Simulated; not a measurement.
# AlRu: an energy map of one atom

The task, for AlRu: map the energy of atom 1 (Al) over a plane.

Method: DFT r2SCAN, scalar-relativistic, plane waves, PAW.

### Step 1. The starting structure

Symmetry: Pm-3m, No. 221, cubic system. Conventional cell: a = 2.992 Å, b = 2.992 Å, c = 2.992 Å, α = 90.00°, β = 90.00°, γ = 90.00°. Al (site symmetry m-3m) has 8 Ru at 2.59 Å as nearest neighbours. Ru (site symmetry m-3m) has 8 Al at 2.59 Å as nearest neighbours.

Structure file:

```cif
data_structure
_symmetry_space_group_name_H-M 'Pm-3m'
_symmetry_Int_Tables_number 221
_cell_length_a 2.9916
_cell_length_b 2.9916
_cell_length_c 2.9916
_cell_angle_alpha 90.000
_cell_angle_beta 90.000
_cell_angle_gamma 90.000
_cell_volume 26.77
loop_
_atom_site_label
_atom_site_type_symbol
_atom_site_symmetry_multiplicity
_atom_site_Wyckoff_symbol
_atom_site_fract_x
_atom_site_fract_y
_atom_site_fract_z
_atom_site_occupancy
Al1 Al 1 a 0.00000 0.00000 0.00000 1
Ru1 Ru 1 b 0.50000 0.50000 0.50000 1
```

Source of the structure: the Crystallography Open Database.

### Step 2. Probe: one point at the start

input.yaml reads:

```yaml
crystal:
  lattice:
    - [2.9916, 0.0, 0.0]
    - [0.0, 2.9916, 0.0]
    - [0.0, 0.0, 2.9916]
  atoms:
    - { symbol: Al, position: [0.0, 0.0, 0.0] }
    - { symbol: Ru, position: [0.5, 0.5, 0.5] }
basis:
  ecutwfc: 350.0
kpoints:
  mp_grid: { grid: [6, 6, 6] }
hamiltonian:
  xc: r2scan
scf:
  occupations: { method: gaussian, width: 0.1 }
output:
  forces: true
  stress: true
  eigenvalues: true
```

Started as:

```sh
$ dft run input.yaml --threads 1 --pin off --max-ram 2560MiB --backend cpu --events-out ev --progress --plain --runs-dir out
```

Log:

```text
Warning: basis.ecutwfc = 350 eV is below the records' recommended 500 eV, and the density's cutoff is lower with it unless basis.ecutrho_ratio is high enough to keep the records' density cutoff: compare with a run at a higher cutoff
Warning: RAYON_NUM_THREADS=1 ignored (pool sized by the plan → 1); use --threads N
Engine: dft, aarch64-unknown-linux-gnu
Pseudopotentials: kind: paw
Pseudopotential: Al, paw, valence charge 3, recommended cutoff 500 eV (meta_gga), Al.paw
Pseudopotential: Ru, paw, valence charge 16, recommended cutoff 500 eV (meta_gga), Ru.paw
Functional definition: r2SCAN
  parameter k0 = 0.174
  parameter k1 = 0.065
  parameter a1 = 4.9479
  exchange = r2scan_x(k0 = k0, k1 = k1, a1 = a1)
  correlation = r2scan_c
Crystal: 2 atoms, lattice volume = 26.774 Å³
Basis set: ecut = 350 eV, 389 PW (Γ), exchange–correlation on 80×80×80 points (64 copies of the dense FFT grid, shifted against one another)
Bands: 14, of which v1, the nominal top of the filled ones, is band 10 counted from 1 (9 counted from 0)
Symmetry: 48 space group operations
Space group: Pm-3m (ITA 221), of the structure as read, at distance tolerance 3.0e-5 Å
k-points: 20 of 216
Non-local potential: Al, projectors of the file, l = 0: 2, l = 1: 2, l = 2: 1
Non-local potential: Ru, projectors of the file, l = 0: 3, l = 1: 2, l = 2: 2, l = 3: 1
PAW form: soft (Blöchl's): semilocal exchange-correlation on the pseudo side does not see the compensation charge
PAW frozen core: Al, regenerated for the run's functional (the file was generated under x = pbe(κ = 0.804, μ = 0.2195149727645171), c = pbe(β = 0.06672455060314922))
PAW frozen core: Ru, regenerated for the run's functional (the file was generated under x = pbe(κ = 0.804, μ = 0.2195149727645171), c = pbe(β = 0.06672455060314922))
PAW one-centre angular grid: Al, 302 points (default); XC on 160 Gauss nodes
PAW one-centre angular grid: Ru, 590 points (default); XC on 160 Gauss nodes
Initial density: superposition of atomic densities (neutral atoms: chi_scale 0, normalization atom), corrected by the library's trained network
Initial wavefunctions: pseudopotential atomic-orbital guess
Functional: x = r2scan, c = r2scan; τ floored in thin density (d = 2e-4 eV/Å³)
SCF iter   1: F=—  HF=-6432.491919 eV  |F-HF|=—  |Δ(HF+E_count)|=         —  Δρ=9.11e-3  dr2=1.01e-2  dr2_τ=1.93e-2  ethr=1.77e-3  ⟨swp⟩=5.0  Hψ=1443  notcnv=0
preconditioner: auto → none  [metal: Δε(μ)=0.076 eV  Ē_g=9.503 eV  σ=0.100 eV  W_gap=0.38  n_scr=6 (ndim 8)  ℏωp=23.8 eV  f_vac=0.000  D(μ)=2.76/eV (n_scr^D=32)  sad-step TF]
SCF iter   2: F=—  HF=-6432.509432 eV  |F-HF|=—  |Δ(HF+E_count)|=   1.75e-2  Δρ=4.73e-3  dr2=4.08e-3  dr2_τ=8.20e-5  ethr=5.31e-5  ⟨swp⟩=2.1  Hψ=641  notcnv=0  defer=2
SCF iter   3: F=—  HF=-6432.510209 eV  |F-HF|=—  |Δ(HF+E_count)|=   7.77e-4  Δρ=4.66e-3  dr2=7.82e-3  dr2_τ=6.12e-4  ethr=2.15e-5  ⟨swp⟩=2.0  Hψ=391  notcnv=0  defer=2
SCF iter   4: F=—  HF=-6432.508504 eV  |F-HF|=—  |Δ(HF+E_count)|=   1.70e-3  Δρ=5.09e-4  dr2=3.70e-5  dr2_τ=1.02e-5  ethr=2.15e-5  ⟨swp⟩=2.3  Hψ=392  notcnv=0  defer=2
SCF iter   5: F=—  HF=-6432.508508 eV  |F-HF|=—  |Δ(HF+E_count)|=   3.65e-6  Δρ=1.59e-4  dr2=5.79e-6  dr2_τ=2.10e-7  ethr=1.95e-7  ⟨swp⟩=2.6  Hψ=452  notcnv=0  defer=2
SCF iter   6: F=-6432.508509 eV  HF=-6432.508509 eV  |F-HF|=1.23e-8  |Δ(HF+E_count)|=   8.02e-7  Δρ=1.51e-5  dr2=2.46e-8  dr2_τ=6.07e-9  ethr=5.26e-10  ⟨swp⟩=4.3  Hψ=1221  notcnv=0
SCF 1 converged in 6 iterations: F = -6432.508509 eV  dr2 = 2.46e-8
SCF converged after 6 iterations
Free energy (F): -6432.508509 eV
Harris-Foulkes:  -6432.508509 eV  (|F-HF|=1.23e-8)
Internal energy: -6432.494638 eV  (E = F + TS)
E sigma→0 (E₀):  -6432.501573 eV
Entropy (-TS):   -0.013871 eV (-6.936 meV/atom)
Fermi energy:    15.835763 eV
--- Per-component energies (eV) ---
  E_band       = -136.478760
  E_kinetic    = 543.232793
  E_local      = -1797.106399  (includes V_loc(G=0)·N_el)
  E_nonlocal   = 353.520572
  E_hartree    = 639.017339
  E_xc         = -222.860849
  E_vxc        = -301.413592  (∫ρ·V_xc dr)
  E_paw        = -3953.103134  (= ΣΔE_a)
  E_vpaw       = -233.379246  (= ΣTr[D̂ρ^β])
  E_aug_tail   = -0.000121  (compensation charges beyond the density's cutoff)
  E_vtau       = 20.637309  (kinetic-family band-sum trace: ∫τ·v_τ [+ j·A + Jᵃ·Aᵃ] dr)
  E_ewald      = -1994.823776
  E_core_change = -0.371064  (= ΣΔE_core)
  E_smearing   = -0.013871  (= −TS)
  E_closure    = 0.000000  (closes the sum)
  Σ components = -6432.508509   (vs F -6432.508509, Δ=0.00e0)
--- Forces (eV/Å), atoms counted from 1 ---
  atom   1  Al     0.00000000    -0.00000000    -0.00000000
  atom   2  Ru     0.00000000    -0.00000000    -0.00000000
  max |Σ_I F_I| component: 7.58e-29 eV/Å
--- Stress (GPa, compression-positive) ---
       -2.095334       0.000000       0.000000
       -0.000000      -2.095334       0.000000
        0.000000       0.000000      -2.095334
  P = ⅓ Tr σ = -2.0953 GPa (-20.953 kbar)
--- Band table (eV; the first three rows and the last of 20) ---
  k-point 0: bands = ["-57.9573", "-27.1224", "-27.1224", "-27.1224", "5.8071", "12.2751", "12.2751", "16.1371", "16.1371", "16.1371", "22.4897", "22.4897", "22.4897", "27.4052"]
  k-point 1: bands = ["-57.9535", "-27.1807", "-27.1177", "-27.1177", "6.3605", "12.3989", "12.4682", "15.5478", "15.5478", "16.1998", "20.5047", "23.4975", "23.4975", "26.3135"]
  k-point 2: bands = ["-57.9447", "-27.2955", "-27.1078", "-27.1078", "7.8880", "11.9370", "12.9014", "14.6473", "14.6473", "16.3298", "18.6702", "24.4984", "25.6710", "25.6710"]
  k-point 19: bands = ["-57.9066", "-27.2968", "-27.2968", "-27.2968", "11.0557", "11.0557", "11.0557", "17.7588", "17.7588", "19.1466", "20.2936", "20.2936", "20.2936", "24.9190"]
```

Wall time 1.1 s (1 thread of Arm Neoverse V2, shared host); peak memory 0.29 GiB.

The cell is taken as given, not relaxed at this level.

### Step 3. The undisturbed cell

Changes to input.yaml since step 2:

```diff
@@ -11,3 +11,3 @@
 kpoints:
-  mp_grid: { grid: [6, 6, 6] }
+  mp_grid: { grid: [8, 8, 8] }
 hamiltonian:
@@ -15,3 +15,3 @@
 scf:
-  occupations: { method: gaussian, width: 0.1 }
+  occupations: { method: gaussian, width: 0.15 }
 output:
```

Started as:

```sh
$ dft run input.yaml --threads 1 --pin off --max-ram 2560MiB --backend cpu --events-out ev --progress --plain --runs-dir out
```

Log:

```text
Warning: basis.ecutwfc = 350 eV is below the records' recommended 500 eV, and the density's cutoff is lower with it unless basis.ecutrho_ratio is high enough to keep the records' density cutoff: compare with a run at a higher cutoff
Warning: RAYON_NUM_THREADS=1 ignored (pool sized by the plan → 1); use --threads N
[... 10 set-up lines as earlier in the session ...]
Crystal: 2 atoms, lattice volume = 26.774 Å³
Basis set: ecut = 350 eV, 389 PW (Γ), exchange–correlation on 80×80×80 points (64 copies of the dense FFT grid, shifted against one another)
Bands: 14, of which v1, the nominal top of the filled ones, is band 10 counted from 1 (9 counted from 0)
[... 2 set-up lines as earlier in the session ...]
k-points: 35 of 512
[... 10 set-up lines as earlier in the session ...]
SCF iter   1: F=—  HF=-6432.475392 eV  |F-HF|=—  |Δ(HF+E_count)|=         —  Δρ=8.20e-3  dr2=6.54e-3  dr2_τ=2.43e-2  ethr=1.77e-3  ⟨swp⟩=4.9  Hψ=2397  notcnv=0
preconditioner: auto → none  [metal: Δε(μ)=0.104 eV  Ē_g=9.394 eV  σ=0.150 eV  W_gap=0.37  n_scr=6 (ndim 8)  ℏωp=23.8 eV  f_vac=0.000  D(μ)=2.14/eV (n_scr^D=26)  sad-step TF]
SCF iter   2: F=—  HF=-6432.494429 eV  |F-HF|=—  |Δ(HF+E_count)|=   1.90e-2  Δρ=5.06e-3  dr2=3.23e-3  dr2_τ=9.10e-5  ethr=3.44e-5  ⟨swp⟩=2.1  Hψ=1058  notcnv=0
SCF iter   3: F=—  HF=-6432.495360 eV  |F-HF|=—  |Δ(HF+E_count)|=   9.32e-4  Δρ=4.01e-3  dr2=6.16e-3  dr2_τ=4.57e-4  ethr=1.70e-5  ⟨swp⟩=2.0  Hψ=668  notcnv=0
SCF iter   4: F=—  HF=-6432.494057 eV  |F-HF|=—  |Δ(HF+E_count)|=   1.30e-3  Δρ=5.97e-4  dr2=5.66e-5  dr2_τ=1.43e-5  ethr=1.70e-5  ⟨swp⟩=2.3  Hψ=704  notcnv=0
SCF iter   5: F=—  HF=-6432.494052 eV  |F-HF|=—  |Δ(HF+E_count)|=   5.34e-6  Δρ=1.95e-4  dr2=7.26e-6  dr2_τ=4.17e-7  ethr=2.98e-7  ⟨swp⟩=2.5  Hψ=825  notcnv=0
SCF iter   6: F=-6432.494053 eV  HF=-6432.494053 eV  |F-HF|=1.04e-9  |Δ(HF+E_count)|=   1.11e-6  Δρ=1.63e-5  dr2=4.27e-8  dr2_τ=4.16e-9  ethr=5.26e-10  ⟨swp⟩=3.8  Hψ=2135  notcnv=0
SCF 1 converged in 6 iterations: F = -6432.494053 eV  dr2 = 4.27e-8
SCF converged after 6 iterations
Free energy (F): -6432.494053 eV
Harris-Foulkes:  -6432.494053 eV  (|F-HF|=1.04e-9)
Internal energy: -6432.470083 eV  (E = F + TS)
E sigma→0 (E₀):  -6432.482068 eV
Entropy (-TS):   -0.023970 eV (-11.985 meV/atom)
Fermi energy:    16.027513 eV
--- Per-component energies (eV) ---
  E_band       = -136.016639
  E_kinetic    = 543.587380
  E_local      = -1797.943215  (includes V_loc(G=0)·N_el)
  E_nonlocal   = 353.728266
  E_hartree    = 639.473565
  E_xc         = -222.901248
  E_vxc        = -301.420253  (∫ρ·V_xc dr)
  E_paw        = -3953.219871  (= ΣΔE_a)
  E_vpaw       = -233.525866  (= ΣTr[D̂ρ^β])
  E_aug_tail   = -0.000120  (compensation charges beyond the density's cutoff)
  E_vtau       = 20.613599  (kinetic-family band-sum trace: ∫τ·v_τ [+ j·A + Jᵃ·Aᵃ] dr)
  E_ewald      = -1994.823776
  E_core_change = -0.371064  (= ΣΔE_core)
  E_smearing   = -0.023970  (= −TS)
  E_closure    = 0.000000  (closes the sum)
  Σ components = -6432.494053   (vs F -6432.494053, Δ=0.00e0)
--- Forces (eV/Å), atoms counted from 1 ---
  atom   1  Al    -0.00000000     0.00000000     0.00000000
  atom   2  Ru     0.00000000     0.00000000     0.00000000
  max |Σ_I F_I| component: 4.62e-29 eV/Å
--- Stress (GPa, compression-positive) ---
       -1.583656      -0.000000       0.000000
       -0.000000      -1.583656       0.000000
        0.000000       0.000000      -1.583656
  P = ⅓ Tr σ = -1.5837 GPa (-15.837 kbar)
--- Band table (eV; the first three rows and the last of 35) ---
  k-point 0: bands = ["-57.9164", "-27.0864", "-27.0864", "-27.0864", "5.8129", "12.3054", "12.3054", "16.1467", "16.1467", "16.1467", "22.4961", "22.4961", "22.4961", "27.4196"]
  k-point 1: bands = ["-57.9144", "-27.1207", "-27.0837", "-27.0837", "6.1271", "12.3914", "12.4169", "15.7840", "15.7840", "16.1828", "21.1848", "23.0912", "23.0912", "26.7556"]
  k-point 2: bands = ["-57.9083", "-27.2024", "-27.0767", "-27.0767", "7.0265", "12.3682", "12.7083", "15.0721", "15.0721", "16.2740", "19.3623", "24.5204", "24.5204", "25.3715"]
  k-point 34: bands = ["-57.8658", "-27.2606", "-27.2606", "-27.2606", "11.0593", "11.0593", "11.0593", "17.8005", "17.8005", "19.1593", "20.2973", "20.2973", "20.2973", "24.9381"]
```

Wall time 1.4 s (1 thread of Arm Neoverse V2, shared host); peak memory 0.29 GiB.

Reference values: F = -6432.4941 eV; pressure -1.58 GPa; largest force 0.000 eV/Å; gap on the mesh none (metal).

### Step 4. Next: an energy map of one atom

Atom 1 (Al) is moved by p along (1.000, 0.000, 0.000) and q along (0.000, 0.000, 1.000) (Å), all else fixed; its images in the other cells move with it. Points alike by symmetry are run once.

### Step 5. p = -0.450, q = -0.450

Changes to input.yaml since step 3:

```diff
@@ -6,3 +6,3 @@
   atoms:
-    - { symbol: Al, position: [0.0, 0.0, 0.0] }
+    - { symbol: Al, position: [-0.1504211793, 0.0, -0.1504211793] }
     - { symbol: Ru, position: [0.5, 0.5, 0.5] }
```

Started as:

```sh
$ dft run input.yaml --threads 1 --pin off --max-ram 2560MiB --backend cpu --events-out ev --progress --plain --runs-dir out
```

Log:

```text
Warning: basis.ecutwfc = 350 eV is below the records' recommended 500 eV, and the density's cutoff is lower with it unless basis.ecutrho_ratio is high enough to keep the records' density cutoff: compare with a run at a higher cutoff
Warning: RAYON_NUM_THREADS=1 ignored (pool sized by the plan → 1); use --threads N
[... 10 set-up lines as earlier in the session ...]
Crystal: 2 atoms, lattice volume = 26.774 Å³
Basis set: ecut = 350 eV, 389 PW (Γ), exchange–correlation on 80×80×80 points (64 copies of the dense FFT grid, shifted against one another)
Bands: 14, of which v1, the nominal top of the filled ones, is band 10 counted from 1 (9 counted from 0)
Symmetry: 4 space group operations
Space group: Amm2 (ITA 38), of the structure as read, at distance tolerance 3.0e-5 Å
k-points: 105 of 512 (time reversal used)
[... 10 set-up lines as earlier in the session ...]
SCF iter   1: F=—  HF=-6430.467526 eV  |F-HF|=—  |Δ(HF+E_count)|=         —  Δρ=1.02e-2  dr2=1.51e-2  dr2_τ=5.03e-2  ethr=1.77e-3  ⟨swp⟩=5.2  Hψ=8170  notcnv=0
preconditioner: auto → none  [metal: Δε(μ)=0.061 eV  Ē_g=9.754 eV  σ=0.150 eV  W_gap=0.22  n_scr=6 (ndim 8)  ℏωp=23.8 eV  f_vac=0.000  D(μ)=1.75/eV (n_scr^D=18)  sad-step TF]
SCF iter   2: F=—  HF=-6430.494569 eV  |F-HF|=—  |Δ(HF+E_count)|=   2.70e-2  Δρ=5.48e-3  dr2=4.79e-3  dr2_τ=2.65e-4  ethr=7.95e-5  ⟨swp⟩=2.5  Hψ=3020  notcnv=0
SCF iter   3: F=—  HF=-6430.494948 eV  |F-HF|=—  |Δ(HF+E_count)|=   3.79e-4  Δρ=1.00e-3  dr2=3.07e-4  dr2_τ=2.38e-5  ethr=2.52e-5  ⟨swp⟩=2.3  Hψ=2275  notcnv=0
SCF iter   4: F=—  HF=-6430.494953 eV  |F-HF|=—  |Δ(HF+E_count)|=   5.10e-6  Δρ=9.27e-4  dr2=2.70e-4  dr2_τ=2.61e-5  ethr=1.62e-6  ⟨swp⟩=2.1  Hψ=2087  notcnv=0
SCF iter   5: F=—  HF=-6430.494899 eV  |F-HF|=—  |Δ(HF+E_count)|=   5.40e-5  Δρ=2.01e-4  dr2=8.25e-6  dr2_τ=1.24e-6  ethr=1.42e-6  ⟨swp⟩=2.2  Hψ=1939  notcnv=0
SCF iter   6: F=—  HF=-6430.494900 eV  |F-HF|=—  |Δ(HF+E_count)|=   8.63e-7  Δρ=7.83e-5  dr2=1.56e-6  dr2_τ=5.93e-8  ethr=4.34e-8  ⟨swp⟩=2.2  Hψ=2041  notcnv=0
SCF iter   7: F=-6430.494900 eV  HF=-6430.494900 eV  |F-HF|=1.46e-8  |Δ(HF+E_count)|=   8.94e-8  Δρ=1.73e-5  dr2=5.79e-8  dr2_τ=4.12e-9  ethr=5.26e-10  ⟨swp⟩=3.6  Hψ=6021  notcnv=0
SCF 1 converged in 7 iterations: F = -6430.494900 eV  dr2 = 5.79e-8
SCF converged after 7 iterations
Free energy (F): -6430.494900 eV
Harris-Foulkes:  -6430.494900 eV  (|F-HF|=1.46e-8)
Internal energy: -6430.474420 eV  (E = F + TS)
E sigma→0 (E₀):  -6430.484660 eV
Entropy (-TS):   -0.020480 eV (-10.240 meV/atom)
Fermi energy:    15.779131 eV
--- Per-component energies (eV) ---
  E_band       = -138.316780
  E_kinetic    = 550.450874
  E_local      = -1844.909670  (includes V_loc(G=0)·N_el)
  E_nonlocal   = 357.429457
  E_hartree    = 658.586071
  E_xc         = -224.312737
  E_vxc        = -303.365900  (∫ρ·V_xc dr)
  E_paw        = -3954.988972  (= ΣΔE_a)
  E_vpaw       = -235.859142  (= ΣTr[D̂ρ^β])
  E_aug_tail   = -0.000157  (compensation charges beyond the density's cutoff)
  E_vtau       = 20.775381  (kinetic-family band-sum trace: ∫τ·v_τ [+ j·A + Jᵃ·Aᵃ] dr)
  E_ewald      = -1972.358222
  E_core_change = -0.371064  (= ΣΔE_core)
  E_smearing   = -0.020480  (= −TS)
  E_closure    = -0.000000  (closes the sum)
  Σ components = -6430.494900   (vs F -6430.494900, Δ=0.00e0)
--- Forces (eV/Å), atoms counted from 1 ---
  atom   1  Al     5.32682223     0.00000000     5.32682223
  atom   2  Ru    -5.32679811     0.00000000    -5.32679811
  max |Σ_I F_I| component: 2.41e-5 eV/Å
--- Stress (GPa, compression-positive) ---
       21.297130       0.000000      27.961325
        0.000000      52.404204       0.000000
       27.961325       0.000000      21.297130
  P = ⅓ Tr σ = 31.6662 GPa (316.662 kbar)
--- Band table (eV; the first three rows and the last of 105) ---
  k-point 0: bands = ["-57.9110", "-27.2177", "-27.1986", "-27.0546", "6.0107", "11.7041", "11.9574", "15.2091", "15.9876", "16.1325", "22.4597", "22.9840", "23.8943", "27.9673"]
  k-point 1: bands = ["-57.9090", "-27.2358", "-27.1960", "-27.0684", "6.3182", "11.7923", "12.0756", "15.0292", "15.6885", "15.9979", "21.3661", "23.5471", "24.1321", "27.4390"]
  k-point 2: bands = ["-57.9028", "-27.2936", "-27.1891", "-27.0863", "7.1902", "11.9506", "12.2516", "14.5076", "15.0810", "15.8956", "19.5152", "24.9124", "25.1924", "26.2192"]
  k-point 104: bands = ["-57.8605", "-27.3965", "-27.3857", "-27.2323", "10.9183", "10.9933", "11.3195", "17.4376", "17.5413", "18.2759", "20.3412", "20.3716", "20.5219", "25.0687"]
```

Wall time 4.8 s (1 thread of Arm Neoverse V2, shared host); peak memory 0.33 GiB.

### Step 6. At p = -0.450, q = 0.000

Changes to input.yaml since step 5:

```diff
@@ -6,3 +6,3 @@
   atoms:
-    - { symbol: Al, position: [-0.1504211793, 0.0, -0.1504211793] }
+    - { symbol: Al, position: [-0.1504211793, 0.0, 0.0] }
     - { symbol: Ru, position: [0.5, 0.5, 0.5] }
```

Started as:

```sh
$ dft run input.yaml --threads 1 --pin off --max-ram 2560MiB --backend cpu --events-out ev --progress --plain --runs-dir out
```

Log:

```text
Warning: basis.ecutwfc = 350 eV is below the records' recommended 500 eV, and the density's cutoff is lower with it unless basis.ecutrho_ratio is high enough to keep the records' density cutoff: compare with a run at a higher cutoff
Warning: RAYON_NUM_THREADS=1 ignored (pool sized by the plan → 1); use --threads N
[... 10 set-up lines as earlier in the session ...]
Crystal: 2 atoms, lattice volume = 26.774 Å³
Basis set: ecut = 350 eV, 389 PW (Γ), exchange–correlation on 80×80×80 points (64 copies of the dense FFT grid, shifted against one another)
Bands: 14, of which v1, the nominal top of the filled ones, is band 10 counted from 1 (9 counted from 0)
Symmetry: 8 space group operations
Space group: P4mm (ITA 99), of the structure as read, at distance tolerance 3.0e-5 Å
k-points: 75 of 512 (time reversal used)
[... 10 set-up lines as earlier in the session ...]
SCF iter   1: F=—  HF=-6431.702103 eV  |F-HF|=—  |Δ(HF+E_count)|=         —  Δρ=8.81e-3  dr2=7.35e-3  dr2_τ=3.21e-2  ethr=1.77e-3  ⟨swp⟩=5.0  Hψ=5446  notcnv=0
preconditioner: auto → none  [metal: Δε(μ)=0.017 eV  Ē_g=9.576 eV  σ=0.150 eV  W_gap=0.06  n_scr=6 (ndim 8)  ℏωp=23.8 eV  f_vac=0.000  D(μ)=1.80/eV (n_scr^D=18)  sad-step TF]
SCF iter   2: F=—  HF=-6431.727155 eV  |F-HF|=—  |Δ(HF+E_count)|=   2.51e-2  Δρ=5.36e-3  dr2=3.42e-3  dr2_τ=1.49e-4  ethr=3.87e-5  ⟨swp⟩=2.1  Hψ=2186  notcnv=0
SCF iter   3: F=—  HF=-6431.727865 eV  |F-HF|=—  |Δ(HF+E_count)|=   7.10e-4  Δρ=2.74e-3  dr2=2.82e-3  dr2_τ=2.02e-4  ethr=1.80e-5  ⟨swp⟩=2.0  Hψ=1590  notcnv=0
SCF iter   4: F=—  HF=-6431.727273 eV  |F-HF|=—  |Δ(HF+E_count)|=   5.92e-4  Δρ=7.54e-4  dr2=1.44e-4  dr2_τ=2.58e-5  ethr=1.48e-5  ⟨swp⟩=2.2  Hψ=1393  notcnv=0
SCF iter   5: F=—  HF=-6431.727247 eV  |F-HF|=—  |Δ(HF+E_count)|=   2.66e-5  Δρ=1.92e-4  dr2=4.54e-6  dr2_τ=4.89e-7  ethr=7.58e-7  ⟨swp⟩=2.6  Hψ=1590  notcnv=0
SCF iter   6: F=—  HF=-6431.727249 eV  |F-HF|=—  |Δ(HF+E_count)|=   1.87e-6  Δρ=4.37e-5  dr2=4.58e-7  dr2_τ=3.63e-8  ethr=2.39e-8  ⟨swp⟩=2.6  Hψ=1658  notcnv=0
SCF iter   7: F=-6431.727249 eV  HF=-6431.727249 eV  |F-HF|=1.68e-9  |Δ(HF+E_count)|=   4.34e-9  Δρ=5.39e-6  dr2=3.34e-9  dr2_τ=8.82e-10  ethr=5.26e-10  ⟨swp⟩=5.2  Hψ=4381  notcnv=0
SCF 1 converged in 7 iterations: F = -6431.727249 eV  dr2 = 3.34e-9
SCF converged after 7 iterations
Free energy (F): -6431.727249 eV
Harris-Foulkes:  -6431.727249 eV  (|F-HF|=1.68e-9)
Internal energy: -6431.707221 eV  (E = F + TS)
E sigma→0 (E₀):  -6431.717235 eV
Entropy (-TS):   -0.020027 eV (-10.014 meV/atom)
Fermi energy:    15.873423 eV
--- Per-component energies (eV) ---
  E_band       = -137.282241
  E_kinetic    = 546.587027
  E_local      = -1819.122705  (includes V_loc(G=0)·N_el)
  E_nonlocal   = 355.205767
  E_hartree    = 648.084655
  E_xc         = -223.573360
  E_vxc        = -302.381250  (∫ρ·V_xc dr)
  E_paw        = -3953.920608  (= ΣΔE_a)
  E_vpaw       = -234.444542  (= ΣTr[D̂ρ^β])
  E_aug_tail   = -0.000144  (compensation charges beyond the density's cutoff)
  E_vtau       = 20.704943  (kinetic-family band-sum trace: ∫τ·v_τ [+ j·A + Jᵃ·Aᵃ] dr)
  E_ewald      = -1984.596789
  E_core_change = -0.371064  (= ΣΔE_core)
  E_smearing   = -0.020027  (= −TS)
  E_closure    = -0.000000  (closes the sum)
  Σ components = -6431.727249   (vs F -6431.727249, Δ=0.00e0)
--- Forces (eV/Å), atoms counted from 1 ---
  atom   1  Al     3.30316254     0.00000000     0.00000000
  atom   2  Ru    -3.30310754    -0.00000000     0.00000000
  max |Σ_I F_I| component: 5.50e-5 eV/Å
--- Stress (GPa, compression-positive) ---
        2.114808      -0.000000       0.000000
       -0.000000      18.358341       0.000000
        0.000000       0.000000      18.358341
  P = ⅓ Tr σ = 12.9438 GPa (129.438 kbar)
--- Band table (eV; the first three rows and the last of 75) ---
  k-point 0: bands = ["-57.9251", "-27.1394", "-27.1394", "-27.0992", "5.8863", "11.9853", "12.1772", "15.7483", "16.0625", "16.0625", "22.7151", "22.7151", "22.8440", "27.5721"]
  k-point 1: bands = ["-57.9230", "-27.1750", "-27.1367", "-27.0963", "6.2057", "12.0867", "12.2904", "15.3725", "15.7404", "16.1002", "21.1261", "23.3264", "23.7978", "26.9675"]
  k-point 2: bands = ["-57.9167", "-27.2597", "-27.1298", "-27.0889", "7.1164", "12.1690", "12.5454", "14.6491", "15.0973", "16.1653", "19.2605", "24.8047", "25.0570", "25.7234"]
  k-point 74: bands = ["-57.8740", "-27.3213", "-27.3213", "-27.2703", "10.8008", "11.1859", "11.1859", "17.6710", "17.6736", "18.7617", "19.9582", "19.9582", "20.7300", "25.1815"]
```

Wall time 3.6 s (1 thread of Arm Neoverse V2, shared host); peak memory 0.32 GiB.

[end of part 1 of 2]
